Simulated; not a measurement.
# AlNi3: one candidate structure, part 2 of 2

Where does AlNi3 go from the start given, structure listed in a database for this formula (Fm-3m, No. 225)?

DFT PBE, scalar-relativistic, plane waves, PAW. Earlier steps stand in the parts before.

### 4 Full relaxation

File input.yaml:

```yaml
crystal:
  lattice:
    - [0.0, 2.83499846, 2.83499846]
    - [2.83499846, 0.0, 2.83499846]
    - [2.83499846, 2.83499846, 0.0]
  atoms:
    - { symbol: Al, position: [0.5, 0.5, 0.5] }
    - { symbol: Ni, position: [0.25, 0.25, 0.25] }
    - { symbol: Ni, position: [0.0, 0.0, 0.0] }
    - { symbol: Ni, position: [0.75, 0.75, 0.75] }
basis:
  ecutwfc: 420
kpoints:
  mp_grid: { grid: [14, 14, 14] }
hamiltonian:
  xc: pbe
scf:
  occupations: { method: gaussian, width: 0.1 }
output:
  forces: true
  stress: true
  eigenvalues: true
relax:
  adjacent_minimum: "off"
  f_tol: 0.01
  max_steps: 80
  cell: { stress_tol: 0.05 }
```

On the command line:

```console
$ dft run input.yaml --threads 1 --pin off --max-ram 2560MiB --backend cpu --events-out ev --progress --plain --runs-dir out
```

Output:

```text
Warning: RAYON_NUM_THREADS=1 ignored (pool sized by the plan → 1); use --threads N
Engine: dft, x86_64-unknown-linux-gnu
Pseudopotentials: kind: paw
Pseudopotential: Al, paw, valence charge 3, recommended cutoff 420 eV (normal), Al.paw
Pseudopotential: Ni, paw, valence charge 18, recommended cutoff 420 eV (normal), Ni.paw
Functional definition: PBE
  parameter kappa = 0.804
  parameter beta = 0.06672455060314922
  exchange = pbe_x(kappa = kappa, mu = beta*pi^2/3)
  correlation = pbe_c(beta = beta)
Crystal: 4 atoms, lattice volume = 45.571 Å³
Basis set: ecut = 420 eV, 893 PW (Γ), exchange–correlation on 54×54×54 points (8 copies of the dense FFT grid, shifted against one another)
Bands: 35, of which v1, the nominal top of the filled ones, is band 29 counted from 1 (28 counted from 0)
Symmetry: 48 space group operations
Space group: Fm-3m (ITA 225), of the structure as read, at distance tolerance 3.6e-5 Å
k-points: 104 of 2744
Non-local potential: Al, projectors of the file, l = 0: 2, l = 1: 2, l = 2: 1
Non-local potential: Ni, projectors of the file, l = 0: 3, l = 1: 2, l = 2: 3, l = 3: 1
PAW form: soft (Blöchl's): semilocal exchange-correlation on the pseudo side does not see the compensation charge
PAW one-centre angular grid: Al, 110 points (default); XC on 64 Gauss nodes
PAW one-centre angular grid: Ni, 590 points (default); XC on 64 Gauss nodes
Initial density: superposition of atomic densities (neutral atoms: chi_scale 0, normalization atom), corrected by the library's trained network
Initial wavefunctions: pseudopotential atomic-orbital guess
Functional: x = pbe(κ = 0.804, μ = 0.2195149727645171), c = pbe(β = 0.06672455060314922)
SCF iter   1: F=—  HF=-18058.171688 eV  |F-HF|=—  |Δ(HF+E_count)|=         —  Δρ=1.71e-2  dr2=1.13e-1  ethr=1.77e-3  ⟨swp⟩=5.4  Hψ=12236  notcnv=0
preconditioner: auto → Kerker (q_TF=auto, 2.832 Å⁻¹)  [metal: Δε(μ)=0.008 eV  Ē_g=7.321 eV  σ=0.100 eV  W_gap=0.05  n_scr=14 (ndim 8)  ℏωp=31.6 eV  f_vac=0.001  D(μ)=2.60/eV (n_scr^D=26)]
SCF iter   2: F=—  HF=-18058.167094 eV  |F-HF|=—  |Δ(HF+E_count)|=   4.59e-3  Δρ=6.32e-3  dr2=1.83e-2  ethr=1.98e-4  ⟨swp⟩=1.1  Hψ=4481  notcnv=0
SCF iter   3: F=—  HF=-18058.166057 eV  |F-HF|=—  |Δ(HF+E_count)|=   1.04e-3  Δρ=9.68e-4  dr2=5.69e-4  ethr=3.21e-5  ⟨swp⟩=1.2  Hψ=3531  notcnv=0
SCF iter   4: F=—  HF=-18058.166020 eV  |F-HF|=—  |Δ(HF+E_count)|=   3.66e-5  Δρ=3.34e-4  dr2=2.26e-5  ethr=9.99e-7  ⟨swp⟩=2.7  Hψ=5709  notcnv=0
SCF iter   5: F=—  HF=-18058.166010 eV  |F-HF|=—  |Δ(HF+E_count)|=   9.69e-6  Δρ=9.22e-5  dr2=4.33e-6  ethr=3.96e-8  ⟨swp⟩=1.2  Hψ=3566  notcnv=0
SCF iter   6: F=—  HF=-18058.166010 eV  |F-HF|=—  |Δ(HF+E_count)|=   3.95e-7  Δρ=4.63e-5  dr2=8.40e-7  ethr=7.60e-9  ⟨swp⟩=2.6  Hψ=6150  notcnv=0
SCF iter   7: F=-18058.166010 eV  HF=-18058.166010 eV  |F-HF|=9.86e-10  |Δ(HF+E_count)|=   1.27e-7  Δρ=3.74e-6  dr2=4.30e-9  ethr=1.75e-10  ⟨swp⟩=6.1  Hψ=15848  notcnv=0
SCF 1 converged in 7 iterations: F = -18058.166010 eV  dr2 = 4.30e-9
relax step   1: F+E_penalty+E_count = -18058.16600975 eV  Δ(F+E_penalty+E_count) = +0.000e0 eV  max|allowed force component| = 2.082e-17 eV/Å  Δτ_max = 0.0000 Å  P = +0.219 GPa  Ω = 45.571 Å³  (7 SCF iters, dr2 threshold 1.00e-7 eV, accepted)
Crystal: 4 atoms, lattice volume = 45.602 Å³
Initial density: handed on by an earlier stage of this run
Initial wavefunctions: those handed on with the density
iter 1 solved again at ethr=3.86e-9 eV; its pass at ethr=3.10e-3 eV (dr2=2.20e-6 eV) is discarded
SCF iter   1: F=—  HF=-18058.166037 eV  |F-HF|=—  |Δ(HF+E_count)|=         —  Δρ=8.20e-5  dr2=1.90e-6  ethr=3.86e-9  ⟨swp⟩=2.0  Hψ=15383  notcnv=0
preconditioner: auto → Kerker (q_TF=auto, 2.832 Å⁻¹)  [metal: Δε(μ)=0.025 eV  Ē_g=7.334 eV  σ=0.100 eV  W_gap=0.14  n_scr=14 (ndim 8)  ℏωp=31.6 eV  f_vac=0.000  D(μ)=2.84/eV (n_scr^D=26)]
SCF iter   2: F=—  HF=-18058.166028 eV  |F-HF|=—  |Δ(HF+E_count)|=   8.76e-6  Δρ=2.57e-5  dr2=2.21e-7  ethr=3.33e-9  ⟨swp⟩=1.1  Hψ=3669  notcnv=0
iter 3 did not close the SCF: its close was put off for the readings that it lacked (scf_convergence_deferred on its scf_iter line)
SCF iter   3: F=-18058.166028 eV  HF=-18058.166028 eV  |F-HF|=1.60e-8  |Δ(HF+E_count)|=   7.73e-8  Δρ=7.10e-6  dr2=2.61e-8  ethr=3.88e-10  ⟨swp⟩=1.7  Hψ=4156  notcnv=0
iter 4 did not close the SCF: its close was put off for the readings that it lacked (scf_convergence_deferred on its scf_iter line)
SCF iter   4: F=-18058.166028 eV  HF=-18058.166028 eV  |F-HF|=6.20e-9  |Δ(HF+E_count)|=   6.90e-9  Δρ=3.92e-6  dr2=8.23e-9  ethr=4.59e-11  ⟨swp⟩=2.1  Hψ=4820  notcnv=0
iter 5 did not close the SCF: its close was put off for the readings that it lacked (scf_convergence_deferred on its scf_iter line)
SCF iter   5: F=-18058.166028 eV  HF=-18058.166028 eV  |F-HF|=3.78e-10  |Δ(HF+E_count)|=   2.67e-9  Δρ=6.48e-7  dr2=3.57e-10  ethr=1.44e-11  ⟨swp⟩=2.0  Hψ=3945  notcnv=0
SCF iter   6: F=-18058.166028 eV  HF=-18058.166028 eV  |F-HF|=7.28e-12  |Δ(HF+E_count)|=  1.09e-10  Δρ=1.99e-7  dr2=1.02e-11  ethr=1.00e-12  ⟨swp⟩=1.8  Hψ=8974  notcnv=0
SCF 2 converged in 6 iterations: F = -18058.166028 eV  dr2 = 1.02e-11
relax step   2: F+E_penalty+E_count = -18058.16602829 eV  Δ(F+E_penalty+E_count) = -1.855e-5 eV  max|allowed force component| = 1.457e-16 eV/Å  Δτ_max = 0.0000 Å  P = +0.098 GPa  Ω = 45.602 Å³  energy of the carried Pulay correction = -1.190e-5 eV  (6 SCF iters, dr2 threshold 1.20e-7 eV, accepted)
Crystal: 4 atoms, lattice volume = 45.627 Å³
iter 1 solved again at ethr=2.70e-9 eV; its pass at ethr=3.10e-3 eV (dr2=1.54e-6 eV) is discarded
SCF iter   1: F=—  HF=-18058.166035 eV  |F-HF|=—  |Δ(HF+E_count)|=         —  Δρ=6.84e-5  dr2=1.31e-6  ethr=2.70e-9  ⟨swp⟩=2.0  Hψ=15383  notcnv=0
preconditioner: auto → Kerker (q_TF=auto, 2.831 Å⁻¹)  [metal: Δε(μ)=0.026 eV  Ē_g=7.330 eV  σ=0.100 eV  W_gap=0.14  n_scr=14 (ndim 8)  ℏωp=31.6 eV  f_vac=0.000  D(μ)=2.84/eV (n_scr^D=26)]
SCF iter   2: F=—  HF=-18058.166026 eV  |F-HF|=—  |Δ(HF+E_count)|=   8.45e-6  Δρ=1.98e-5  dr2=1.35e-7  ethr=2.31e-9  ⟨swp⟩=2.0  Hψ=5134  notcnv=0
iter 3 did not close the SCF: its close was put off for the readings that it lacked (scf_convergence_deferred on its scf_iter line)
SCF iter   3: F=-18058.166026 eV  HF=-18058.166026 eV  |F-HF|=1.29e-8  |Δ(HF+E_count)|=   5.28e-8  Δρ=6.30e-6  dr2=1.94e-8  ethr=2.36e-10  ⟨swp⟩=1.1  Hψ=3680  notcnv=0
iter 4 did not close the SCF: its close was put off for the readings that it lacked (scf_convergence_deferred on its scf_iter line)
SCF iter   4: F=-18058.166026 eV  HF=-18058.166026 eV  |F-HF|=4.38e-9  |Δ(HF+E_count)|=   5.55e-9  Δρ=3.36e-6  dr2=5.89e-9  ethr=3.41e-11  ⟨swp⟩=2.1  Hψ=4818  notcnv=0
iter 5 did not close the SCF: its close was put off for the readings that it lacked (scf_convergence_deferred on its scf_iter line)
SCF iter   5: F=-18058.166026 eV  HF=-18058.166026 eV  |F-HF|=3.93e-10  |Δ(HF+E_count)|=   1.76e-9  Δρ=6.82e-7  dr2=3.92e-10  ethr=1.03e-11  ⟨swp⟩=2.0  Hψ=3870  notcnv=0
SCF iter   6: F=-18058.166026 eV  HF=-18058.166026 eV  |F-HF|=1.09e-11  |Δ(HF+E_count)|=  1.60e-10  Δρ=1.11e-7  dr2=1.01e-11  ethr=1.00e-12  ⟨swp⟩=2.0  Hψ=10236  notcnv=0
SCF 3 converged in 6 iterations: F = -18058.166026 eV  dr2 = 1.01e-11
relax step   3: F+E_penalty+E_count = -18058.16602629 eV  Δ(F+E_penalty+E_count) = +2.007e-6 eV  max|allowed force component| = 1.665e-16 eV/Å  Δτ_max = 0.0000 Å  P = +0.000 GPa  Ω = 45.627 Å³  energy of the carried Pulay correction = -2.159e-5 eV  (6 SCF iters, dr2 threshold 2.42e-8 eV, accepted)
Initial wavefunctions: pseudopotential atomic-orbital guess (no wavefunctions were taken with the density)
iter 1 solved again at ethr=2.25e-8 eV; its pass at ethr=3.10e-3 eV (dr2=1.28e-5 eV) is discarded
SCF iter   1: F=—  HF=-18058.166059 eV  |F-HF|=—  |Δ(HF+E_count)|=         —  Δρ=2.96e-6  dr2=2.91e-9  ethr=2.25e-8  ⟨swp⟩=3.4  Hψ=22924  notcnv=0
SCF iter   2: F=—  HF=-18058.166050 eV  |F-HF|=—  |Δ(HF+E_count)|=   9.15e-6  Δρ=1.27e-6  dr2=2.72e-10  ethr=5.10e-12  ⟨swp⟩=2.9  Hψ=6939  notcnv=0
SCF iter   3: F=—  HF=-18058.166050 eV  |F-HF|=—  |Δ(HF+E_count)|=  1.53e-10  Δρ=9.49e-7  dr2=2.34e-10  ethr=1.00e-12  ⟨swp⟩=2.5  Hψ=5961  notcnv=0
iter 4 did not close the SCF: its close was put off for the readings that it lacked (scf_convergence_deferred on its scf_iter line)
SCF iter   4: F=-18058.166050 eV  HF=-18058.166050 eV  |F-HF|=3.64e-12  |Δ(HF+E_count)|=  2.55e-11  Δρ=1.80e-7  dr2=9.24e-12  ethr=1.00e-12  ⟨swp⟩=1.1  Hψ=3648  notcnv=0
iter 5 did not close the SCF: its close was put off for the readings that it lacked (scf_convergence_deferred on its scf_iter line)
SCF iter   5: F=-18058.166050 eV  HF=-18058.166050 eV  |F-HF|=1.82e-11  |Δ(HF+E_count)|=  7.28e-12  Δρ=1.10e-7  dr2=6.38e-12  ethr=1.00e-12  ⟨swp⟩=1.0  Hψ=3640  notcnv=0
iter 6 did not close the SCF: its close was put off for the readings that it lacked (scf_convergence_deferred on its scf_iter line)
SCF iter   6: F=-18058.166050 eV  HF=-18058.166050 eV  |F-HF|=3.64e-12  |Δ(HF+E_count)|=  1.09e-11  Δρ=7.59e-8  dr2=3.03e-12  ethr=1.00e-12  ⟨swp⟩=1.0  Hψ=3640  notcnv=0
iter 7 did not close the SCF: its close was put off for the readings that it lacked (scf_convergence_deferred on its scf_iter line)
SCF iter   7: F=-18058.166050 eV  HF=-18058.166050 eV  |F-HF|=7.28e-12  |Δ(HF+E_count)|=    0.00e0  Δρ=3.18e-8  dr2=5.40e-13  ethr=1.00e-12  ⟨swp⟩=1.0  Hψ=3640  notcnv=0
SCF iter   8: F=-18058.166050 eV  HF=-18058.166050 eV  |F-HF|=0.00e0  |Δ(HF+E_count)|=  7.28e-12  Δρ=1.23e-8  dr2=8.28e-14  ethr=1.00e-12  ⟨swp⟩=2.0  Hψ=8871  notcnv=0
SCF 4 converged in 8 iterations: F = -18058.166050 eV  dr2 = 8.28e-14
relax step   4: F+E_penalty+E_count = -18058.16604993 eV  Δ(F+E_penalty+E_count) = -2.365e-5 eV  max|allowed force component| = 1.920e-16 eV/Å  Δτ_max = 0.0000 Å  P = -0.000 GPa  Ω = 45.627 Å³  stress off target by 4.26e-4 GPa  SCF on the basis re-selected at this cell (its energy is not comparable with the rows above)  (8 SCF iters)
basis re-selected at this cell: Δ(F+E_penalty+E_count) = -2.365e-5 eV, ΔP = -0.001 GPa vs the last step (what re-selecting the basis moved, of the pressure what is left beyond the Pulay correction that the steps carried, after the strain that the cell walked since its last selection, with what the two solves' SCF thresholds leave and, on support functions, any second-order correction that the steps lacked; it is no measure of the basis error at this ecutwfc). This SCF's stress stands 4.26e-4 GPa from its target on what of the cell is left free (relax.cell.stress_tol is 5.00e-2 GPa) and its largest allowed force component is 1.92e-16 eV/Å (relax.f_tol is 1.00e-2 eV/Å): within both
SCF converged after 8 iterations
Free energy (F): -18058.166050 eV
Harris-Foulkes:  -18058.166050 eV  (|F-HF|=0.00e0)
Internal energy: -18058.151838 eV  (E = F + TS)
E sigma→0 (E₀):  -18058.158944 eV
Entropy (-TS):   -0.014212 eV (-3.553 meV/atom)
Fermi energy:    15.725841 eV
--- Per-component energies (eV) ---
  E_band       = -937.641262
  E_kinetic    = 877.446174
  E_local      = -12025.285775  (includes V_loc(G=0)·N_el)
  E_nonlocal   = 1923.551063
  E_hartree    = 5119.526917
  E_xc         = -295.630675
  E_vxc        = -358.977178  (∫ρ·V_xc dr)
  E_paw        = -5364.049892  (= ΣΔE_a)
  E_vpaw       = -1593.431198  (= ΣTr[D̂ρ^β])
  E_aug_tail   = 0.001786  (compensation charges beyond the density's cutoff)
  E_ewald      = -8293.711436
  E_smearing   = -0.014212  (= −TS)
  E_closure    = -0.000000  (closes the sum)
  Σ components = -18058.166050   (vs F -18058.166050, Δ=0.00e0)
--- Forces (eV/Å), atoms counted from 1 ---
  atom   1  Al    -0.00000000     0.00000000     0.00000000
  atom   2  Ni     0.00000000     0.00000000     0.00000000
  atom   3  Ni     0.00000000     0.00000000    -0.00000000
  atom   4  Ni    -0.00000000    -0.00000000    -0.00000000
  max |Σ_I F_I| component: 4.63e-17 eV/Å
--- Stress (GPa, compression-positive) ---
       -0.000426       0.000000       0.000000
        0.000000      -0.000426       0.000000
        0.000000       0.000000      -0.000426
  P = ⅓ Tr σ = -0.0004 GPa (-0.004 kbar)
--- Band table (eV; the first three rows and the last of 104) ---
  k-point 0: bands = ["-87.2358", "-87.2289", "-87.0104", "-47.6522", "-47.6522", "-47.6522", "-47.6415", "-47.6415", "-47.6415", "-47.4075", "-47.4075", "-47.4075", "5.7307", "12.2950", "12.2950", "12.3889", "12.3889", "12.3889", "13.4599", "13.4599", "13.4599", "14.8651", "14.8651", "14.8651", "15.1969", "15.1969", "15.2311", "15.2311", "21.0429", "21.0429", "21.0429", "21.4363", "21.4363", "21.4363", "22.4879"]
  k-point 1: bands = ["-87.2356", "-87.2289", "-87.0104", "-47.6536", "-47.6524", "-47.6524", "-47.6414", "-47.6414", "-47.6398", "-47.4078", "-47.4073", "-47.4073", "5.8047", "12.2510", "12.2510", "12.3466", "12.4719", "12.4719", "13.4496", "13.4520", "13.4520", "14.7972", "14.8188", "14.8188", "15.2160", "15.2160", "15.2248", "15.2248", "20.0170", "20.7507", "20.7507", "21.6958", "21.7478", "21.7478", "22.9115"]
  k-point 2: bands = ["-87.2353", "-87.2291", "-87.0106", "-47.6559", "-47.6530", "-47.6530", "-47.6413", "-47.6413", "-47.6370", "-47.4085", "-47.4068", "-47.4068", "6.0254", "12.2172", "12.2172", "12.2172", "12.6178", "12.6178", "13.3908", "13.4310", "13.4310", "14.6307", "14.7044", "14.7044", "15.2021", "15.2021", "15.2561", "15.2561", "18.7446", "20.3992", "20.3992", "21.5729", "22.0008", "22.0008", "23.3979"]
  k-point 103: bands = ["-87.2317", "-87.2313", "-87.0120", "-47.6745", "-47.6564", "-47.6558", "-47.6463", "-47.6269", "-47.6264", "-47.4112", "-47.4070", "-47.4005", "9.8099", "10.7197", "11.1434", "11.5832", "13.1056", "13.2702", "13.3891", "13.4373", "13.7314", "13.8425", "14.3242", "14.3908", "15.0973", "15.1081", "15.1956", "15.2404", "15.6128", "15.6896", "15.7168", "22.3340", "22.4339", "23.9022", "23.9276"]
--- Relaxed structure (3 steps of the walk, 3 accepted, 1 SCFs on fresh bases) ---
  F+E_penalty+E_count = -18058.16604993 eV   max|allowed force component| = 1.920e-16 eV/Å   (the final SCF, on the basis selected at the relaxed cell)
  cell:  # Å, volume = 45.6267 Å³
    - [6.886713763210446e-35, 2.836153012084246, 2.836153012084246]
    - [2.836153012084246, -1.273843008223897e-35, 2.836153012084246]
    - [2.836153012084246, 2.836153012084246, 3.0651847385387523e-35]
  atoms:
    - { symbol: Al, position: [0.5, 0.5, 0.5] }
    - { symbol: Ni, position: [0.25, 0.25, 0.25] }
    - { symbol: Ni, position: [-6.149061972574942e-35, 1.564838832400393e-35, 5.069348056419503e-35] }
    - { symbol: Ni, position: [0.75, 0.75, 0.75] }
```

Wall time 71 s (1 thread of an x86-64 CPU, shared host); peak memory 0.45 GiB.

Step by step:

```
step  energy from step 1 (eV/cell)  largest force component (eV/Å)  pressure (GPa)  volume (Å³)
   1                        0.0000                          0.0000            0.22        45.57
   2                        0.0000                          0.0000            0.10        45.60
   3                        0.0000                          0.0000            0.00        45.63
   4                        0.0000                          0.0000            0.00        45.63
```

Step 1 is the start. Step 4 repeats the geometry before it on a plane-wave basis chosen anew for that cell, so its energy need not be comparable with the rows above.

Lengths and angles in the start's conventional setting:

|  | before | after | change |
| --- | --- | --- | --- |
| a (Å) | 5.670 | 5.672 | 0.0 % |
| b (Å) | 5.670 | 5.672 | 0.0 % |
| c (Å) | 5.670 | 5.672 | 0.0 % |
| volume (Å³/atom) | 11.39 | 11.41 | +0.1 % |
| shortest distance (Å) | 2.455 | 2.456 | 0.0 % |
| space group (0.01 Å) | Fm-3m | Fm-3m | same |

The run keeps the 48 symmetry operations of the start, so it could not have lowered the symmetry.

### 5 Results

What follows sums up all 2 parts. Changes of volume or cell count from the first structure of part 1.

Formation energies count from the elements, computed with the same settings in runs not shown here.

| quantity | value |
| --- | --- |
| cell (conventional) | a = 5.672 Å, b = 5.672 Å, c = 5.672 Å, α = 90.00°, β = 90.00°, γ = 90.00° |
| space group | Fm-3m (No. 225) |
| volume | 11.41 Å³/atom |
| gap on the mesh | none (metal) |
| formation energy from the elements | -0.373 eV/atom |

What this shows: The space group stayed Fm-3m, and from the first guess the volume went from 11.00 to 11.41 Å³/atom. With -0.37 eV/atom it lies under the elements, which doesn't yet make it stable against other compounds of them. A spin-polarised run here lost its starting moments, which speaks against magnetism, though one start doesn't rule it out.
